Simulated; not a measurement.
**BN: equation of state**

How stiff is BN, and at what volume does the pressure vanish? The cell is scaled evenly, atoms carried along, and solved with LAPW, PAW and all-electron datasets made for the crystal.

Program: an electronic-structure code. Level of theory: DFT PBEsol, scalar-relativistic. These are calculated values, not measurements.

**What was measured.**

Q: Is the gap direct or indirect, and at what energy does it appear?

A: In bulk crystals it is indirect. Photoluminescence at 8 K from crystals grown at high pressure and temperature shows phonon-assisted lines at 5.76, 5.79, 5.86 and 5.89 eV, which the authors take as proof of an indirect gap [3]. Reflectance of a bulk crystal at 10 K has a maximum at 6.1 eV, assigned to direct excitons [6]. A film laid down on sapphire by pulsed laser deposition absorbs most strongly near 214 nm at room temperature, and a Tauc plot was read as a direct gap of about 5.95 eV [8]. That reading is doubtful as a band gap, since the Tauc construction assumes band-to-band absorption without excitonic effects and the edge here is strongly excitonic. An exciton lies below the quasiparticle gap of its own kind, direct or indirect, by its binding energy, some tenths of an eV, and the phonon-assisted lines lie lower still by the energy of the emitted phonon.

Q: How wide are the valence bands?

A: Angle-resolved photoemission at 25 K, on a bulk-like flake exfoliated onto Nb-doped TiO₂, gives 6.8 eV for the π band and 19.4 eV for the π and σ bands together [5].

Q: What are the zone-centre phonon frequencies?

A: The high-frequency in-plane E₂g Raman mode lies at 1366.6 ± 0.2 cm⁻¹ as a mean over six bulk crystals [1], and at 1365.46 ± 0.04 cm⁻¹ in a floating-zone crystal of natural isotopic composition at 295 K [2]. The difference of 1.1 cm⁻¹ exceeds both stated errors and may come from spectrometer calibration. The interlayer shear mode of the same floating-zone crystal is at 51.78 ± 0.09 cm⁻¹ [2]. The infrared-active in-plane E₁u TO mode, fitted to room-temperature reflectance of three epitaxial films on sapphire between 8 and 60 nm thick, falls between 1367.15 and 1368.66 cm⁻¹ [7]; strain may contribute to this spread.

Q: How strongly do the layers bind?

A: Force microscopy on small mesas in ambient air at room temperature gives a cohesion energy of 0.326 ± 0.026 J/m² when the layers are pulled apart and 0.372 ± 0.015 J/m² when they are sheared [4]. The authors suggest that a little friction raises the shear result [4]. The first value is therefore the better one to set beside a calculated interlayer binding energy.

Q: What does pressure do?

A: Earlier work quoted in [3] found that the absorption edge moves down by 36 ± 1 meV/GPa up to 2.3 GPa. Other earlier measurements, also quoted there, show the high- and low-frequency E₂g modes rising by about 4 and 5 cm⁻¹/GPa between 0 and 11 GPa, and place the change to wurtzite BN near 13 GPa [3]. That pressure probably marks a kinetic onset on compression, so it is not a test of the enthalpy crossing between the two phases.

Sources

[1] "Raman Signature and Phonon Dispersion of Atomically Thin Boron Nitride" (2020, arXiv:2008.01656)
[2] "Growth of hexagonal BN crystals by traveling-solvent floating zone" (2024, arXiv:2412.17195)
[3] "Spontaneous emission of color centers at 4eV in hexagonal boron nitride under hydrostatic pressure" (2019, arXiv:1905.07985)
[4] "Direct measurements of interfacial adhesion in 2D materials and van der Waals heterostructures in ambient air" (2020, doi:10.1038/s41467-020-19411-7)
[5] "Electronic Structure of Exfoliated and Epitaxial Hexagonal Boron Nitride" (2018, arXiv:1807.11252)
[6] "Direct band-gap crossover in epitaxial monolayer boron nitride" (2019, doi:10.1038/s41467-019-10610-5)
[7] "Temperature induced giant shift of phonon energy in epitaxial boron nitride layers" (2022, arXiv:2204.12905)
[8] "Unidirectional domain growth of hexagonal boron nitride thin films" (2022, arXiv:2208.09469)

The values used for the comparison:

“Anisotropic thermo-mechanical response of layered hexagonal boron nitride and black phosphorus: application as a simultaneous pressure and temperature sensor”, 2023, arxiv:2307.07533 reports, for a powder of BN at 300 K: bulk modulus 27.4 ± 0.9 GPa.

The results are compared with them further down.

### Step 1. The structure to begin with

The structure is hexagonal, space group P6_3/mmc (No. 194). Conventional cell: a = 2.504 Å, b = 2.504 Å, c = 6.661 Å, α = 90.00°, β = 90.00°, γ = 120.00°. B (site symmetry -6m2) has 3 N at 1.45 Å in its first shell of neighbours. N (site symmetry -6m2) has 3 B at 1.45 Å in its first shell of neighbours.

Structure file:

```
B N
1.0
     2.50399    0.00000    0.00000
    -1.25200    2.16852    0.00000
     0.00000    0.00000    6.66120
B N
2 2
Cartesian
  0.0000 1.4457 1.6653
  1.2520 0.7228 4.9959
  0.0000 1.4457 4.9959
  1.2520 0.7228 1.6653
```

Atoms are numbered in the order of the input: B1, B2, N3, N4.

### Step 2. Volume × 0.96, LAPW

input.yaml reads:

```yaml
crystal:
  lattice:
    - [2.4701498301, 0.0, 0.0]
    - [-1.2350749151, 2.139212504, 0.0]
    - [0.0, 0.0, 6.5711727478]
  atoms:
    - { symbol: B, position: [0.3333333333, 0.6666666667, 0.25] }
    - { symbol: B, position: [0.6666666667, 0.3333333333, 0.75] }
    - { symbol: "N", position: [0.3333333333, 0.6666666667, 0.75] }
    - { symbol: "N", position: [0.6666666667, 0.3333333333, 0.25] }
kpoints:
  mp_grid: { grid: [11, 11, 4] }
  band_path:
    path:
      - [0.0, 0.0, 0.0]
      - [0.5, 0.0, 0.0]
      - [0.3333333333, 0.3333333333, 0.0]
      - [0.0, 0.0, 0.0]
      - [0.0, 0.0, 0.5]
      - [0.5, 0.0, 0.5]
      - [0.3333333333, 0.3333333333, 0.5]
      - [0.0, 0.0, 0.5]
      - [0.5, 0.0, 0.5]
    npoints: 5
scf:
  occupations: { method: fermi_dirac, width: 0.03 }
hamiltonian:
  xc: pbesol
  pseudopotentials: { kind: all_electron, lapw: { basis_error: 0.0005 } }
output:
  forces: true
  stress: true
  eigenvalues: true
```

On the command line:

```
dft run input.yaml --threads 1 --pin off --max-ram 4096MiB --backend cpu --events-out ev --progress --plain --runs-dir out
```

The program printed, cut to the lines that bear on the results:

```text
LAPW: plane waves up to 12.418 Å⁻¹, error target 5.0e-4 eV per atom; small_component_spin mean_spin; B in spheres of 0.677 Å, 5 of its electrons in bands, Dirac shells []; N in spheres of 0.749 Å, 7 of its electrons in bands, Dirac shells []
[...]
Pseudopotentials: kind: all_electron
Pseudopotential: B, LAPW, valence charge 5, Koelling and Harmon's equation, gaussian nucleus
Pseudopotential: N, LAPW, valence charge 7, Koelling and Harmon's equation, gaussian nucleus
Functional definition: PBEsol
[...]
Crystal: 4 atoms, lattice volume = 34.723 Å³
Basis set: ecut = 587.503922772949 eV, 1117 PW (Γ), exchange–correlation at level 2
[...]
E sigma→0 (E₀):  -4320.350406 eV
Fermi energy:    7.387541 eV
[...]
--- Forces (eV/Å), atoms counted from 1 ---
  atom   1  B     -0.00000000    -0.00000000     0.00000000
  atom   2  B     -0.00000000     0.00000000     0.00000000
  atom   3  N     -0.00000000     0.00000000     0.00000000
  atom   4  N      0.00000000    -0.00000000     0.00000000
[...]
--- Stress (GPa, compression-positive) ---
       16.008159      -0.000000       0.000000
       -0.000000      16.008159       0.000000
        0.000000       0.000000       1.276931
  P = ⅓ Tr σ = 11.0977 GPa (110.977 kbar)
--- Band table (eV; the first three rows and the last of 48) ---
  k-point 0: bands = ["-367.4498", "-367.4498", "-165.1151", "-165.1151", "-12.8046", "-12.4805", "-1.3338", "0.9274", "3.9459", "3.9459", "3.9848", "3.9848", "10.3243", "15.6464", "17.0582", "17.0582"]
[...]
```

Wall time 33 s (1 thread of Arm Neoverse V1, shared host); peak memory 0.43 GiB.

In short: pressure 11.10 GPa; gap 4.19 eV, indirect from M–K to M.

### Step 3. Volume × 0.96, PAW

input.yaml reads:

```yaml
crystal:
  lattice:
    - [2.4701498301, 0.0, 0.0]
    - [-1.2350749151, 2.139212504, 0.0]
    - [0.0, 0.0, 6.5711727478]
  atoms:
    - { symbol: B, position: [0.3333333333, 0.6666666667, 0.25] }
    - { symbol: B, position: [0.6666666667, 0.3333333333, 0.75] }
    - { symbol: "N", position: [0.3333333333, 0.6666666667, 0.75] }
    - { symbol: "N", position: [0.6666666667, 0.3333333333, 0.25] }
kpoints:
  mp_grid: { grid: [11, 11, 4] }
scf:
  occupations: { method: fermi_dirac, width: 0.03 }
hamiltonian:
  xc: pbesol
  pseudopotentials: { kind: paw }
output:
  forces: true
  stress: true
  eigenvalues: true
  efg: { contact_densities: true }
  write_density: true
  write_potential: true
  elf: true
  volumetric_format: npy
```

On the command line:

```
dft run input.yaml --threads 1 --pin off --max-ram 4096MiB --backend cpu --events-out ev --progress --plain --runs-dir out
```

The program printed:

```text
Engine: dft
Pseudopotentials: kind: paw
Pseudopotential: B, paw, valence charge 3, recommended cutoff 420 eV (normal)
Pseudopotential: N, paw, valence charge 5, recommended cutoff 420 eV (normal)
Functional definition: PBEsol
  exchange = pbesol_x
  correlation = pbesol_c
Crystal: 4 atoms, lattice volume = 34.723 Å³
Basis set: ecut = 420 eV, 651 PW (Γ), exchange–correlation on 36×36×90 points (8 copies of the dense FFT grid, shifted against one another)
Bands: 12, of which v1, the nominal top of the filled ones, is band 8 counted from 1 (7 counted from 0)
Symmetry: 24 space group operations
Space group: P63/mmc (ITA 194), of the structure as read, at distance tolerance 3.3e-5 Å
k-points: 48 of 484
Non-local potential: B, projectors of the file, l = 0: 2, l = 1: 2, l = 2: 1
Non-local potential: N, projectors of the file, l = 0: 2, l = 1: 2, l = 2: 1
PAW form: soft (Blöchl's): semilocal exchange-correlation on the pseudo side does not see the compensation charge
PAW frozen core: B, regenerated for the run's functional, and the local potential with it (the file was generated under x = pbe(κ = 0.804, μ = 0.2195149727645171), c = pbe(β = 0.06672455060314922))
PAW frozen core: N, regenerated for the run's functional, and the local potential with it (the file was generated under x = pbe(κ = 0.804, μ = 0.2195149727645171), c = pbe(β = 0.06672455060314922))
PAW one-centre angular grid: B, 110 points (default); XC on 64 Gauss nodes
PAW one-centre angular grid: N, 110 points (default); XC on 64 Gauss nodes
Initial density: superposition of atomic densities (neutral atoms: chi_scale 0, normalization atom), corrected by the library's trained network
Initial wavefunctions: pseudopotential atomic-orbital guess
Functional: x = pbesol(κ = 0.804, μ = 0.12345679012345678), c = pbesol(β = 0.046)
SCF iter   1: F=—  HF=-1067.509707 eV  |F-HF|=—  |Δ(HF+E_count)|=         —  Δρ=8.41e-3  dr2=2.29e-2  ethr=1.77e-3  ⟨swp⟩=6.5  Hψ=3595  notcnv=0
preconditioner: auto → none  [insulator: Δε(μ)=4.192 eV  Ē_g=16.023 eV  σ=0.030 eV  W_gap=1.00  n_scr=4 (ndim 8)  ℏωp=25.2 eV  f_vac=0.020  D(μ)=0.00/eV (n_scr^D=0)  ε∞_Penn≈3.5]
SCF iter   2: F=—  HF=-1067.503812 eV  |F-HF|=—  |Δ(HF+E_count)|=   5.89e-3  Δρ=2.86e-3  dr2=1.92e-3  ethr=1.43e-4  ⟨swp⟩=2.7  Hψ=1477  notcnv=0
SCF iter   3: F=—  HF=-1067.503382 eV  |F-HF|=—  |Δ(HF+E_count)|=   4.30e-4  Δρ=7.63e-4  dr2=1.37e-4  ethr=1.20e-5  ⟨swp⟩=2.2  Hψ=971  notcnv=0
SCF iter   4: F=—  HF=-1067.503461 eV  |F-HF|=—  |Δ(HF+E_count)|=   7.85e-5  Δρ=1.45e-4  dr2=2.91e-6  ethr=8.54e-7  ⟨swp⟩=2.7  Hψ=948  notcnv=0
SCF iter   5: F=—  HF=-1067.503467 eV  |F-HF|=—  |Δ(HF+E_count)|=   5.71e-6  Δρ=1.61e-5  dr2=4.76e-8  ethr=1.82e-8  ⟨swp⟩=2.0  Hψ=884  notcnv=0
SCF iter   6: F=-1067.503467 eV  HF=-1067.503467 eV  |F-HF|=7.86e-10  |Δ(HF+E_count)|=   4.30e-8  Δρ=1.06e-6  dr2=2.02e-10  ethr=2.98e-10  ⟨swp⟩=5.5  Hψ=3339  notcnv=0
SCF 1 converged in 6 iterations: F = -1067.503467 eV  dr2 = 2.02e-10
SCF converged after 6 iterations
Free energy (F): -1067.503467 eV
Harris-Foulkes:  -1067.503467 eV  (|F-HF|=7.86e-10)
Internal energy: -1067.503467 eV  (E = F + TS)
E sigma→0 (E₀):  -1067.503467 eV
Fermi energy:    7.196401 eV
--- Per-component energies (eV) ---
  E_band       = -35.091335
  E_kinetic    = 369.835029
  E_local      = -688.982351  (includes V_loc(G=0)·N_el)
  E_nonlocal   = 116.974157
  E_hartree    = 221.171897
  E_xc         = -183.514957
  E_vxc        = -228.732417  (∫ρ·V_xc dr)
  E_paw        = -398.376707  (= ΣΔE_a)
  E_vpaw       = -46.529764  (= ΣTr[D̂ρ^β])
  E_aug_tail   = 0.000189  (compensation charges beyond the density's cutoff)
  E_ewald      = -504.696344
  E_core_change = 0.085620  (= ΣΔE_core)
  E_smearing   = -0.000000  (= −TS)
  E_closure    = -0.000000  (closes the sum)
  Σ components = -1067.503467   (vs F -1067.503467, Δ=0.00e0)
--- Forces (eV/Å), atoms counted from 1 ---
  atom   1  B      0.00000000     0.00000000     0.00000000
  atom   2  B     -0.00000000    -0.00000000     0.00000000
  atom   3  N      0.00000000     0.00000000     0.00000000
  atom   4  N      0.00000000    -0.00000000     0.00000000
  max |Σ_I F_I| component: 7.40e-17 eV/Å
--- Stress (GPa, compression-positive) ---
       16.051316      -0.000000       0.000000
       -0.000000      16.051316       0.000000
        0.000000       0.000000       1.245934
  P = ⅓ Tr σ = 11.1162 GPa (111.162 kbar)
--- PAW observables at the nuclei: V_zz in 10²¹ V/m², potentials from the cell's mean, atoms counted from 1 ---
  atom   1  B  V_zz =    +2.872388   η = 0.0000   by run symmetry: allowed
            electrostatic potential = -322.868513 V   contact ρ = 482.266271 e/Å³
  atom   2  B  V_zz =    +2.872388   η = 0.0000   by run symmetry: allowed
            electrostatic potential = -322.868513 V   contact ρ = 482.266271 e/Å³
  atom   3  N  V_zz =    +0.286699   η = 0.0000   by run symmetry: allowed
            electrostatic potential = -512.369009 V   contact ρ = 1401.144368 e/Å³
  atom   4  N  V_zz =    +0.286699   η = 0.0000   by run symmetry: allowed
            electrostatic potential = -512.369009 V   contact ρ = 1401.144368 e/Å³
--- Band table (eV; the first three rows and the last of 48) ---
  k-point 0: bands = ["-12.9965", "-12.6720", "-1.5274", "0.7332", "3.7586", "3.7586", "3.7971", "3.7971", "10.1285", "15.4517", "16.8816", "16.8816"]
  k-point 1: bands = ["-12.9518", "-12.7225", "-1.2533", "0.3210", "3.7643", "3.7643", "3.7914", "3.7914", "10.8707", "14.5322", "16.9001", "16.9001"]
  k-point 2: bands = ["-12.8400", "-12.8400", "-0.5305", "-0.5305", "3.7781", "3.7781", "3.7781", "3.7781", "12.6342", "12.6342", "16.9463", "16.9463"]
  k-point 47: bands = ["-9.0434", "-9.0434", "-3.2944", "-3.2944", "-1.8404", "-1.8404", "4.8919", "4.8919", "9.7569", "9.7569", "17.0628", "17.0628"]
```

Run time: 2.7 s. Hardware: 1 thread of Arm Neoverse V1, shared host; peak memory 0.3 GiB.

In short: pressure 11.12 GPa; gap on the k mesh 4.29 eV; Vzz B1 2.87 (η = 0.00), N3 0.29 (η = 0.00) (10²¹ V/m²).

### Step 4. Volume × 0.96, crystal datasets

input.yaml: that of step 3 with these lines changed.

```diff
@@ -16,3 +16,3 @@
   xc: pbesol
-  pseudopotentials: { kind: paw }
+  pseudopotentials: { kind: all_electron, datasets: crystal }
 output:
@@ -22,5 +22 @@
   efg: { contact_densities: true }
-  write_density: true
-  write_potential: true
-  elf: true
-  volumetric_format: npy
```

On the command line:

```
dft run input.yaml --threads 1 --pin off --max-ram 4096MiB --backend cpu --events-out ev --progress --plain --runs-dir out
```

The program printed:

```text
hamiltonian.pseudopotentials.datasets: crystal makes datasets for this crystal and solves the spheres of its atoms anew in each pass: cutoff 580.0 eV, the density's 2320.0 eV; for an error of 0.50 meV an atom under PBE, 2.0 meV for the cell; an energy difference from a run of another recipe may be off by several times the error for the cell, under r2SCAN by more, where some 0.1 meV an atom stays at smaller errors; B in spheres of 0.646 Å, 3 of its electrons in bands, 2 on its site; N in spheres of 0.778 Å, 5 of its electrons in bands; only band paths and densities of states list, in semicore columns, the levels of the semicore shells that are solved separately: 1s of B
Engine: dft
Pseudopotentials: kind: all_electron
Pseudopotential: B, paw, valence charge 5, recommended cutoff 580 eV (normal), Koelling and Harmon's equation, gaussian nucleus
Pseudopotential: N, paw, valence charge 5, recommended cutoff 580 eV (normal), Koelling and Harmon's equation, gaussian nucleus
Functional definition: PBEsol
  exchange = pbesol_x
  correlation = pbesol_c
Crystal: 4 atoms, lattice volume = 34.723 Å³
Basis set: ecut = 580 eV, 1105 PW (Γ), exchange–correlation on 40×40×108 points (8 copies of the dense FFT grid, shifted against one another)
Bands: 12, of which v1, the nominal top of the filled ones, is band 8 counted from 1 (7 counted from 0)
Symmetry: 24 space group operations
Space group: P63/mmc (ITA 194), of the structure as read, at distance tolerance 3.3e-5 Å
k-points: 48 of 484
Non-local potential: B, projectors of the file, l = 0: 1, l = 1: 1
Non-local potential: N, projectors of the file, l = 0: 1, l = 1: 1
PAW form: soft (Blöchl's): semilocal exchange-correlation on the pseudo side does not see the compensation charge
PAW one-centre angular grid: B, 110 points (default); XC on its mesh's 1831 points in the sphere
PAW one-centre angular grid: N, 110 points (default); XC on its mesh's 1873 points in the sphere
Initial density: superposition of atomic densities (neutral atoms: chi_scale 0, normalization atom)
Initial wavefunctions: pseudopotential atomic-orbital guess
Functional: x = pbesol(κ = 0.804, μ = 0.12345679012345678), c = pbesol(β = 0.046)
iter 1 solved again at ethr=6.43e-2 eV; its pass at ethr=1.00e-1 eV (dr2=1.03e1 eV) is discarded
SCF iter   1: F=—  HF=-4323.575411 eV  |F-HF|=—  |Δ(HF+E_count)|=         —  Δρ=1.79e-1  dr2=1.03e1  ethr=6.43e-2  ⟨swp⟩=2.1  Hψ=3562  notcnv=0
preconditioner: auto → none  [insulator: Δε(μ)=6.187 eV  Ē_g=17.568 eV  σ=0.030 eV  W_gap=1.00  n_scr=4 (ndim 8)  ℏωp=25.2 eV  f_vac=0.000  D(μ)=0.00/eV (n_scr^D=0)  ε∞_Penn≈3.1]
iter 2 solved again at ethr=6.17e-3 eV; its pass at ethr=6.43e-2 eV (dr2=9.87e-1 eV) is discarded
SCF iter   2: F=—  HF=-4320.603736 eV  |F-HF|=—  |Δ(HF+E_count)|=    2.97e0  Δρ=7.31e-2  dr2=1.01e0  ethr=6.17e-3  ⟨swp⟩=2.4  Hψ=2776  notcnv=0  defer=8
SCF iter   3: F=—  HF=-4320.352728 eV  |F-HF|=—  |Δ(HF+E_count)|=   2.51e-1  Δρ=2.19e-2  dr2=1.16e-1  ethr=6.17e-3  ⟨swp⟩=3.1  Hψ=1453  notcnv=0  defer=7
SCF iter   4: F=—  HF=-4320.349238 eV  |F-HF|=—  |Δ(HF+E_count)|=   3.49e-3  Δρ=3.20e-3  dr2=2.67e-3  ethr=7.25e-4  ⟨swp⟩=3.7  Hψ=1862  notcnv=0  defer=21
SCF iter   5: F=—  HF=-4320.351423 eV  |F-HF|=—  |Δ(HF+E_count)|=   2.19e-3  Δρ=1.24e-3  dr2=3.46e-4  ethr=1.67e-5  ⟨swp⟩=3.5  Hψ=1600  notcnv=0  defer=20
SCF iter   6: F=—  HF=-4320.351343 eV  |F-HF|=—  |Δ(HF+E_count)|=   8.02e-5  Δρ=1.29e-4  dr2=2.41e-6  ethr=2.17e-6  ⟨swp⟩=3.3  Hψ=1601  notcnv=0  defer=8
SCF iter   7: F=—  HF=-4320.351355 eV  |F-HF|=—  |Δ(HF+E_count)|=   1.17e-5  Δρ=2.10e-5  dr2=1.08e-7  ethr=1.51e-8  ⟨swp⟩=3.1  Hψ=1325  notcnv=0  defer=4
SCF iter   8: F=-4320.351355 eV  HF=-4320.351355 eV  |F-HF|=7.02e-10  |Δ(HF+E_count)|=   3.02e-8  Δρ=3.63e-6  dr2=1.46e-9  ethr=6.78e-10  ⟨swp⟩=3.1  Hψ=1185  notcnv=0  defer=4
SCF 1 converged in 8 iterations: F = -4320.351347 eV  dr2 = 1.46e-9
  Residual-converged pass: ⟨swp⟩=3.8  Hψ=1356  notcnv=0  max |occ|·‖R‖ = 6.5e-6 eV (tolerance 6.7e-6 eV)  dr2=1.94e-9  dr2_onsite=1.83e-9  max |Δocc| = 0.0e0
SCF converged after 8 iterations
Free energy (F): -4320.351347 eV
Harris-Foulkes:  -4320.351347 eV  (|F-HF|=7.02e-10)
Internal energy: -4320.351347 eV  (E = F + TS)
E sigma→0 (E₀):  -4320.351347 eV
Past the cutoff: the bands carry plane waves up to 1.75 times it, of which those up to 1.5 times it add -0.000154 eV an atom, each by itself; the spheres take 0.000167 eV an atom off the energy for waves past 1.75 times it
By the cutoff:   a pressure is off by up to 0.008 GPa (1.2 times the spheres' own share and the shells' term, over an atom's volume, and 0.004 GPa: a bound that held against runs at twice the plane waves)
Past the cutoffs: a stress includes 0.0048 GPa for waves and charges beyond them, in addition to the slope of what the spheres take
In the spheres:  the bands' charges fall short by 7.9e-7 e at most (sound up to 1e-3), those of shells solved beside the bands by 1.1e-8 e (sound up to 5e-4)
Fermi energy:    7.387529 eV
--- Per-component energies (eV) ---
  The terms above E_closure are by the made datasets' own strengths, without shells solved beside the bands.
--- Forces (eV/Å), atoms counted from 1 ---
  atom   1  B      0.00000000     0.00000000     0.00000000
  atom   2  B     -0.00000000    -0.00000000     0.00000000
  atom   3  N      0.00000000     0.00000000     0.00000000
  atom   4  N     -0.00000000    -0.00000000     0.00000000
  max |Σ_I F_I| component: 7.40e-17 eV/Å
--- Stress (GPa, compression-positive) ---
       16.007223      -0.000000       0.000000
       -0.000000      16.007223       0.000000
        0.000000       0.000000       1.280274
  P = ⅓ Tr σ = 11.0982 GPa (110.982 kbar)
  It holds what live shells' own plane waves past their cutoff add
--- PAW observables at the nuclei: V_zz in 10²¹ V/m², potentials from the cell's mean, atoms counted from 1 ---
  atom   1  B  V_zz =    +2.931619   η = 0.0000   by run symmetry: allowed
            electrostatic potential = -322.035486 V   contact ρ = 482.286955 e/Å³
  atom   2  B  V_zz =    +2.931619   η = 0.0000   by run symmetry: allowed
            electrostatic potential = -322.035486 V   contact ρ = 482.286955 e/Å³
  atom   3  N  V_zz =    +0.442940   η = 0.0000   by run symmetry: allowed
            electrostatic potential = -511.520471 V   contact ρ = 1401.387195 e/Å³
  atom   4  N  V_zz =    +0.442940   η = 0.0000   by run symmetry: allowed
            electrostatic potential = -511.520471 V   contact ρ = 1401.387195 e/Å³
--- Band table (eV; the first three rows and the last of 48) ---
  k-point 0: bands = ["-12.8046", "-12.4805", "-1.3338", "0.9274", "3.9459", "3.9459", "3.9847", "3.9847", "10.3244", "15.6465"]
  k-point 1: bands = ["-12.7599", "-12.5309", "-1.0595", "0.5150", "3.9516", "3.9516", "3.9790", "3.9790", "11.0672", "14.7296"]
  k-point 2: bands = ["-12.6482", "-12.6482", "-0.3364", "-0.3364", "3.9653", "3.9653", "3.9653", "3.9653", "12.8319", "12.8319"]
  k-point 47: bands = ["-8.8507", "-8.8507", "-3.1014", "-3.1014", "-1.6481", "-1.6481", "5.0855", "5.0855", "9.9486", "9.9486"]
```

It took 8.5 s on 1 thread of Arm Neoverse V1, shared host; peak memory 0.47 GiB.

In short: pressure 11.10 GPa; gap on the k mesh 4.28 eV; Vzz B1 2.93 (η = 0.00), N3 0.44 (η = 0.00) (10²¹ V/m²).

[end of part 1 of 4]
